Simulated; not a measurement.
# An interface of Hf on Mg, part 4 of 4

This session takes Mg and sets out to find the bulk's equilibrium cell, relax bulk Hf, strain Hf to the base's plane, then build the interface, and read its line-up and energy.

DFT PBEsol, scalar-relativistic, plane waves, PAW. The steps go on from the part before.

## (11) Relaxing the stack

Contents of input.yaml:

```yaml
crystal:
  lattice:
    - [3.1881999938, 0.0, 0.0]
    - [-1.5940999969, 2.761062187, 0.0]
    - [0.0, 0.0, 20.1555568618]
  atoms:
    - { symbol: Mg, position: [0.6666666667, 0.3333333333, 0.0248070546] }
    - { symbol: Mg, position: [0.3333333333, 0.6666666667, 0.1515330465] }
    - { symbol: Mg, position: [0.6666666667, 0.3333333333, 0.2782590384] }
    - { symbol: Mg, position: [0.3333333333, 0.6666666667, 0.4049850303] }
    - { symbol: Hf, position: [0.6666666667, 0.3333333333, 0.5299850303] }
    - { symbol: Hf, position: [0.3333333333, 0.6666666667, 0.6532590384] }
    - { symbol: Hf, position: [0.6666666667, 0.3333333333, 0.7765330465] }
    - { symbol: Hf, position: [0.3333333333, 0.6666666667, 0.8998070546] }
basis:
  ecutwfc: 420
kpoints:
  mp_grid: { grid: [12, 12, 2] }
hamiltonian:
  xc: pbesol
scf:
  occupations: { method: gaussian, width: 0.1 }
output:
  forces: true
  stress: true
  eigenvalues: true
  populations: true
relax:
  adjacent_minimum: "off"
  f_tol: 0.02
  max_steps: 70
  cell: { fix: [a, b, gamma], stress_tol: 0.15 }
```

Output:

```text
Warning: RAYON_NUM_THREADS=1 ignored (pool sized by the plan → 1); use --threads N
Engine: dft, aarch64-unknown-linux-gnu
Pseudopotentials: kind: paw
Pseudopotential: Mg, paw, valence charge 10, recommended cutoff 420 eV (normal), Mg.paw
Pseudopotential: Hf, paw, valence charge 26, recommended cutoff 420 eV (normal), Hf.paw
Functional definition: PBEsol
  exchange = pbesol_x
  correlation = pbesol_c
Crystal: 8 atoms, lattice volume = 177.426 Å³
Basis set: ecut = 420 eV, 3511 PW (Γ), exchange–correlation on 48×48×270 points (8 copies of the dense FFT grid, shifted against one another)
Bands: 87, of which v1, the nominal top of the filled ones, is band 72 counted from 1 (71 counted from 0)
Symmetry: 12 space group operations
Space group: P-3m1 (ITA 164), of the structure as read, at distance tolerance 5.6e-5 Å
k-points: 38 of 288
Non-local potential: Mg, projectors of the file, l = 0: 3, l = 1: 2, l = 2: 1
Non-local potential: Hf, projectors of the file, l = 0: 3, l = 1: 2, l = 2: 2, l = 3: 3
PAW form: soft (Blöchl's): semilocal exchange-correlation on the pseudo side does not see the compensation charge
PAW frozen core: Mg, regenerated for the run's functional, and the local potential with it (the file was generated under x = pbe(κ = 0.804, μ = 0.2195149727645171), c = pbe(β = 0.06672455060314922))
PAW frozen core: Hf, regenerated for the run's functional, and the local potential with it (the file was generated under x = pbe(κ = 0.804, μ = 0.2195149727645171), c = pbe(β = 0.06672455060314922))
PAW one-centre angular grid: Mg, 110 points (default); XC on 64 Gauss nodes
PAW one-centre angular grid: Hf, 590 points (default); XC on 64 Gauss nodes
Initial density: superposition of atomic densities (neutral atoms: chi_scale 0, normalization atom), corrected by the library's trained network
Initial wavefunctions: pseudopotential atomic-orbital guess
Functional: x = pbesol(κ = 0.804, μ = 0.12345679012345678), c = pbesol(β = 0.046)
SCF iter   1: F=—  HF=-70041.027555 eV  |F-HF|=—  |Δ(HF+E_count)|=         —  Δρ=2.02e-2  dr2=5.35e1  ethr=1.77e-3  ⟨swp⟩=5.4  Hψ=12885  notcnv=0  defer=26
preconditioner: auto → Kerker (q_TF=auto, 2.635 Å⁻¹)  [metal: Δε(μ)=0.003 eV  Ē_g=11.507 eV  σ=0.100 eV  W_gap=0.02  n_scr=70 (ndim 8)  ℏωp=24.9 eV  f_vac=0.000  D(μ)=6.01/eV (n_scr^D=56)]
SCF iter   2: F=—  HF=-70040.395737 eV  |F-HF|=—  |Δ(HF+E_count)|=   6.32e-1  Δρ=1.04e-2  dr2=1.64e1  ethr=1.77e-3  ⟨swp⟩=1.8  Hψ=3920  notcnv=0  defer=158
SCF iter   3: F=—  HF=-70040.155006 eV  |F-HF|=—  |Δ(HF+E_count)|=   2.41e-1  Δρ=4.35e-3  dr2=9.96e-1  ethr=1.77e-3  ⟨swp⟩=2.0  Hψ=4890  notcnv=0  defer=158
SCF iter   4: F=—  HF=-70040.093828 eV  |F-HF|=—  |Δ(HF+E_count)|=   6.12e-2  Δρ=2.48e-3  dr2=6.14e-2  ethr=6.92e-4  ⟨swp⟩=2.1  Hψ=4535  notcnv=0  defer=228
SCF iter   5: F=—  HF=-70040.086656 eV  |F-HF|=—  |Δ(HF+E_count)|=   7.17e-3  Δρ=1.10e-3  dr2=7.98e-3  ethr=4.27e-5  ⟨swp⟩=2.0  Hψ=3852  notcnv=0  defer=225
SCF iter   6: F=—  HF=-70040.085284 eV  |F-HF|=—  |Δ(HF+E_count)|=   1.37e-3  Δρ=2.65e-4  dr2=1.77e-4  ethr=5.54e-6  ⟨swp⟩=2.5  Hψ=4754  notcnv=0  defer=225
SCF iter   7: F=—  HF=-70040.085236 eV  |F-HF|=—  |Δ(HF+E_count)|=   4.78e-5  Δρ=1.41e-4  dr2=7.59e-5  ethr=1.23e-7  ⟨swp⟩=2.6  Hψ=5674  notcnv=0  defer=225
SCF iter   8: F=—  HF=-70040.085129 eV  |F-HF|=—  |Δ(HF+E_count)|=   1.07e-4  Δρ=9.04e-5  dr2=3.90e-5  ethr=5.27e-8  ⟨swp⟩=2.0  Hψ=5713  notcnv=0  defer=225
SCF iter   9: F=—  HF=-70040.085076 eV  |F-HF|=—  |Δ(HF+E_count)|=   5.30e-5  Δρ=2.47e-5  dr2=1.61e-6  ethr=2.71e-8  ⟨swp⟩=2.0  Hψ=4651  notcnv=0  defer=225
SCF iter  10: F=—  HF=-70040.085076 eV  |F-HF|=—  |Δ(HF+E_count)|=   2.29e-7  Δρ=8.55e-6  dr2=4.72e-7  ethr=1.12e-9  ⟨swp⟩=2.4  Hψ=5618  notcnv=0  defer=225
SCF iter  11: F=-70040.085076 eV  HF=-70040.085076 eV  |F-HF|=5.59e-8  |Δ(HF+E_count)|=   5.77e-8  Δρ=2.58e-6  dr2=6.23e-8  ethr=6.94e-11  ⟨swp⟩=9.6  Hψ=17375  notcnv=0
SCF 1 converged in 11 iterations: F = -70040.085076 eV  dr2 = 6.23e-8
relax step   1: F+E_penalty+E_count = -70040.08507587 eV  Δ(F+E_penalty+E_count) = +0.000e0 eV  max|allowed force component| = 4.621e-1 eV/Å  Δτ_max = 0.0000 Å  P = -0.863 GPa  Ω = 177.426 Å³  fix = [a, b, gamma]  reactions: a -1.235, b -1.235 GPa  (11 SCF iters, dr2 threshold 1.00e-7 eV, accepted)
[... 16 lines left out ...]
relax step   2: F+E_penalty+E_count = -70040.04474149 eV  Δ(F+E_penalty+E_count) = +4.033e-2 eV  max|allowed force component| = 8.222e-1 eV/Å  Δτ_max = 0.1417 Å  P = +0.696 GPa  Ω = 177.248 Å³  energy of the carried Pulay correction = +2.462e-5 eV  fix = [a, b, gamma]  (9 SCF iters, dr2 threshold 8.00e-7 eV, rejected (line search))
[... 16 lines left out ...]
relax step   3: F+E_penalty+E_count = -70040.12531536 eV  Δ(F+E_penalty+E_count) = -4.024e-2 eV  max|allowed force component| = 1.126e-1 eV/Å  Δτ_max = 0.0466 Å  P = -0.766 GPa  Ω = 177.987 Å³  energy of the carried Pulay correction = -7.773e-5 eV  fix = [a, b, gamma]  reactions: a -1.016, b -1.016 GPa  (12 SCF iters, accepted)
[... 11 lines left out ...]
relax step   4: F+E_penalty+E_count = -70040.12709370 eV  Δ(F+E_penalty+E_count) = -1.778e-3 eV  max|allowed force component| = 1.879e-2 eV/Å  Δτ_max = 0.0108 Å  P = -0.569 GPa  Ω = 177.819 Å³  energy of the carried Pulay correction = -5.452e-5 eV  fix = [a, b, gamma]  reactions: a -0.903, b -0.903 GPa  (7 SCF iters, dr2 threshold 7.93e-7 eV, accepted)
[... 10 lines left out ...]
relax step   5: F+E_penalty+E_count = -70040.12714490 eV  Δ(F+E_penalty+E_count) = -5.120e-5 eV  max|allowed force component| = 1.879e-2 eV/Å  Δτ_max = 0.0000 Å  P = -0.569 GPa  Ω = 177.819 Å³  fix = [a, b, gamma]  reactions: a -0.902, b -0.902 GPa  stress off target by 9.73e-2 GPa on what of the cell is left free  SCF on the basis re-selected at this cell (its energy is not comparable with the rows above)  (5 SCF iters)
basis re-selected at this cell: Δ(F+E_penalty+E_count) = -5.120e-5 eV, ΔP = +0.000 GPa vs the last step (what re-selecting the basis moved, of the pressure what is left beyond the Pulay correction that the steps carried, after the strain that the cell walked since its last selection, with what the two solves' SCF thresholds leave and, on support functions, any second-order correction that the steps lacked; it is no measure of the basis error at this ecutwfc). The dense FFT grid was sized anew with the basis: this SCF ran on 24×24×144 points, the steps before it on 24×24×135, so part of this shift can come from that change (see relax.cell in the input reference). This SCF's stress stands 9.73e-2 GPa from its target on what of the cell is left free (relax.cell.stress_tol is 1.50e-1 GPa) and its largest allowed force component is 1.88e-2 eV/Å (relax.f_tol is 2.00e-2 eV/Å): within both
SCF converged after 5 iterations
Free energy (F): -70040.127145 eV
Harris-Foulkes:  -70040.127145 eV  (|F-HF|=7.86e-10)
Internal energy: -70040.103209 eV  (E = F + TS)
E sigma→0 (E₀):  -70040.115177 eV
Entropy (-TS):   -0.023935 eV (-2.992 meV/atom)
Fermi energy:    12.744919 eV
--- Per-component energies (eV) ---
  E_band       = -1720.379107
  E_kinetic    = 1999.031021
  E_local      = -67086.719479  (includes V_loc(G=0)·N_el)
  E_nonlocal   = -4569.263404
  E_hartree    = 31789.560444
  E_xc         = -1304.129068
  E_vxc        = -1210.471266  (∫ρ·V_xc dr)
  E_paw        = -28354.444176  (= ΣΔE_a)
  E_vpaw       = 5567.921120  (= ΣTr[D̂ρ^β])
  E_aug_tail   = -0.000019  (compensation charges beyond the density's cutoff)
  E_ewald      = -2519.378345
  E_core_change = 5.239815  (= ΣΔE_core)
  E_smearing   = -0.023935  (= −TS)
  E_closure    = 0.000000  (closes the sum)
  Σ components = -70040.127145   (vs F -70040.127145, Δ=0.00e0)
--- Forces (eV/Å), atoms counted from 1 ---
  atom   1  Mg    -0.00000000    -0.00000000    -0.00159289
  atom   2  Mg     0.00000000     0.00000000    -0.00011317
  atom   3  Mg     0.00000000    -0.00000000     0.00011317
  atom   4  Mg    -0.00000000     0.00000000     0.00159289
  atom   5  Hf     0.00000000     0.00000000    -0.01878925
  atom   6  Hf    -0.00000000    -0.00000000     0.00588901
  atom   7  Hf     0.00000000     0.00000000    -0.00588901
  atom   8  Hf     0.00000000    -0.00000000     0.01878925
  max |Σ_I F_I| component: 1.16e-18 eV/Å
--- Stress (GPa, compression-positive) ---
       -0.902135       0.000000       0.000000
        0.000000      -0.902135      -0.000000
        0.000000      -0.000000       0.097287
  P = ⅓ Tr σ = -0.5690 GPa (-5.690 kbar)
--- Band table (eV; the first three rows and the last of 38) ---
  k-point 0: bands = ["-62.7425", "-62.7408", "-62.4562", "-62.4562", "-49.1043", "-49.1021", "-49.0083", "-48.9782", "-29.6872", "-29.6747", "-29.6747", "-29.6718", "-29.6718", "-29.6686", "-29.3962", "-29.3962", "-29.3962", "-29.3962", "-29.3785", "-29.3785", "-18.2144", "-18.0584", "-17.6431", "-17.4686", "-17.4686", "-17.4529", "-17.4529", "-17.3861", "-17.3676", "-17.3676", "-17.3254", "-17.3254", "0.9041", "0.9042", "0.9356", "0.9356", "0.9363", "0.9363", "0.9386", "0.9386", "0.9389", "0.9389", "0.9487", "0.9495", "1.0061", "1.0205", "1.0270", "1.0270", "1.0297", "1.0297", "1.0315", "1.0322", "1.0322", "1.0394", "1.0559", "1.0559", "1.0658", "1.0658", "1.1051", "1.1067", "5.5505", "6.1462", "6.1560", "7.3400", "7.4200", "8.7556", "8.9564", "10.2130", "11.6953", "13.0496", "13.6652", "13.7706", "13.7706", "13.8039", "13.8039", "14.1482", "14.1605", "14.1605", "14.2552", "14.4859", "14.4859", "15.8778", "15.8778", "16.8041", "16.8041", "16.8195", "17.8887"]
[... 3 lines left out ...]
--- Relaxed structure (4 steps of the walk, 3 accepted, 1 SCFs on fresh bases) ---
  F+E_penalty+E_count = -70040.12714490 eV   max|allowed force component| = 1.879e-2 eV/Å   (the final SCF, on the basis selected at the relaxed cell)
  cell:  # Å, volume = 177.8191 Å³
    - [3.188199993813747, 1.0817403987480909e-99, 0.0]
    - [-1.5940999969068734, 2.761062186988095, -2.2238851461363956e-33]
    - [0.0, -1.6234202810897353e-32, 20.20024779078094]
  atoms:
    - { symbol: Mg, position: [0.6666666666666665, 0.3333333333333333, 0.024872216316992997] }
    - { symbol: Mg, position: [0.3333333333333333, 0.6666666666666666, 0.1516570605247337] }
    - { symbol: Mg, position: [0.6666666666666665, 0.3333333333333333, 0.27813502437526627] }
    - { symbol: Mg, position: [0.3333333333333333, 0.6666666666666666, 0.40491986858300705] }
    - { symbol: Hf, position: [0.6666666666666665, 0.3333333333333333, 0.5326889224303829] }
    - { symbol: Hf, position: [0.3333333333333333, 0.6666666666666666, 0.6514133743190074] }
    - { symbol: Hf, position: [0.6666666666666665, 0.3333333333333333, 0.7783787105809927] }
    - { symbol: Hf, position: [0.3333333333333333, 0.6666666666666666, 0.8971031624696171] }
--- Löwdin populations: 8 sites ---
  site symbol       q [e]
     0     Mg      9.2659
     1     Mg      9.4380
     2     Mg      9.4380
     3     Mg      9.2659
     4     Hf     26.2185
     5     Hf     25.9588
     6     Hf     25.9588
     7     Hf     26.2185
  spilling = 0.015538 (of n_electrons = 144.000000)
```

Wall time 2.6 min (1 thread of an Arm CPU, shared host); peak memory 0.71 GiB.

Step by step:

| step | E - E(step 1) (eV/cell) | largest force component (eV/Å) | pressure (GPa) | volume (Å³) |
| --- | --- | --- | --- | --- |
| 1 | 0.0000 | 0.4621 | -0.86 | 177.43 |
| 2 | 0.0403 | 0.8222 | 0.70 | 177.25 |
| 3 | -0.0402 | 0.1126 | -0.77 | 177.99 |
| 4 | -0.0420 | 0.0188 | -0.57 | 177.82 |
| 5 | -0.0421 | 0.0188 | -0.57 | 177.82 |

Step 1 is the start. Step 5 repeats the geometry before it on a plane-wave basis chosen anew for that cell, so its energy need not be comparable with the rows above. The walk judges its steps with a correction for the finite basis (Pulay term) that this column leaves out, so accepted steps can climb here and lower ones be refused.

|  | before | after | change |
| --- | --- | --- | --- |
| a (Å) | 3.188 | 3.188 | 0.0 % |
| b (Å) | 3.188 | 3.188 | 0.0 % |
| c (Å) | 20.156 | 20.200 | +0.2 % |
| volume (Å³/atom) | 22.18 | 22.23 | +0.2 % |
| shortest distance (Å) | 3.092 | 3.023 | -2.2 % |
| space group (0.01 Å) | P-3m1 | P-3m1 | same |

The run keeps the 12 symmetry operations of the start, so it could not have lowered the symmetry.

Plane-averaged electrostatic potential energy of an electron across the stack, counted from the Fermi level:

z (Å), V (eV) and a bar:
```
     0.00      -4.73 ##################
     0.28      -9.94 #######
     0.84      -8.11 ###########
     1.12      -3.05 ######################
     1.68       0.95 ##############################
     1.96       0.76 ##############################
     2.53      -4.37 ###################
     2.81      -9.60 ########
     3.37      -8.85 ##########
     3.65      -3.65 ####################
     3.93      -0.50 ###########################
     4.49       0.78 ##############################
     4.77      -0.61 ###########################
     5.33      -9.12 #########
     5.61     -11.91 ###
     6.17      -4.10 ###################
     6.45      -0.66 ###########################
     7.01       0.92 ##############################
     7.29      -0.32 ###########################
     7.86      -8.39 ###########
     8.14     -11.70 ####
     8.42      -9.71 ########
     8.98      -0.72 ###########################
     9.26       0.66 #############################
     9.82      -2.20 #######################
    10.10      -7.07 #############
    10.66     -13.43 
    10.94     -13.08 #
    11.50      -5.61 ################
    11.78      -1.95 ########################
    12.06      -1.53 #########################
    12.63      -9.31 #########
    12.91     -12.69 ##
    13.47     -12.37 ##
    13.75      -8.47 ##########
    14.31      -0.70 ###########################
    14.59      -0.78 ##########################
    15.15      -8.75 ##########
    15.43     -12.50 ##
    15.99     -12.58 ##
    16.27      -9.05 #########
    16.55      -4.13 ###################
    17.11      -2.07 ########################
    17.39      -5.88 ################
    17.96     -13.15 #
    18.24     -13.40 
    18.80      -6.78 ##############
    19.08      -2.00 ########################
    19.64       0.63 #############################
    19.92      -0.85 ##########################
```

Site by site:

| atom | Löwdin electrons |
| --- | --- |
| Mg1 | 9.27 |
| Mg2 | 9.44 |
| Mg3 | 9.44 |
| Mg4 | 9.27 |
| Hf5 | 26.22 |
| Hf6 | 25.96 |
| Hf7 | 25.96 |
| Hf8 | 26.22 |

The Löwdin counts miss 2.24 of the 144 electrons, which the atomic orbitals do not span, so they are no charges.

The plane's vectors are held, so a pressure remains.

## (12) What the interface gives

| quantity | value |
| --- | --- |
| distance across the interface (one of the two) | 2.58 Å |
| slope of the mean potential in base and film | 0.000, 0.000 eV/Å |
| excess energy, both interfaces | 0.33 J/m² |

## (13) Outcome

The summary covers parts 1 to 4. Changes of volume or cell count from the first structure of part 1.

| quantity | value |
| --- | --- |
| bulk: relaxed cell | a = 3.188 Å, b = 3.188 Å, c = 5.108 Å, α = 90.00°, β = 90.00°, γ = 120.00° |
| bulk: space group (0.01 Å) | P6_3/mmc (No. 194) |
| bulk: volume | 22.48 Å³/atom |
| strain of the film in the plane (xx, yy) | +0.9 %, +0.9 % |
| strain energy of the film | 3 meV/atom |
| excess energy, both interfaces | 0.33 J/m² |

**Reading.** The bulk cell shrank by 3.2 % in volume on relaxing. That is more than thermal expansion of the reported cell explains. A measured lattice constant a of Mg is 3.209 Å (300 K; powder; quoted in “Thermoelastic equation of state and melting of Mg metal at high pressure and high temperature”, 2019, arxiv:1909.00645); the calculated 3.188 Å misses it by -0.6 %. Measured lattice constant c of Mg: 5.211 Å (300 K; powder; quoted in “Thermoelastic equation of state and melting of Mg metal at high pressure and high temperature”, 2019, arxiv:1909.00645). This calculation gives 5.108 Å (-2.0 %). 2 values of this kind are on record (5.211 to 5.213 Å); this one was drawn at random, those with a stated uncertainty first. That is the cell relaxed with PBEsol, without thermal expansion or zero-point motion. Against the base's bulk and the strained film's bulk the cell costs 0.33 J/m² for its two interfaces. The runs treat Hf without spin-orbit coupling.
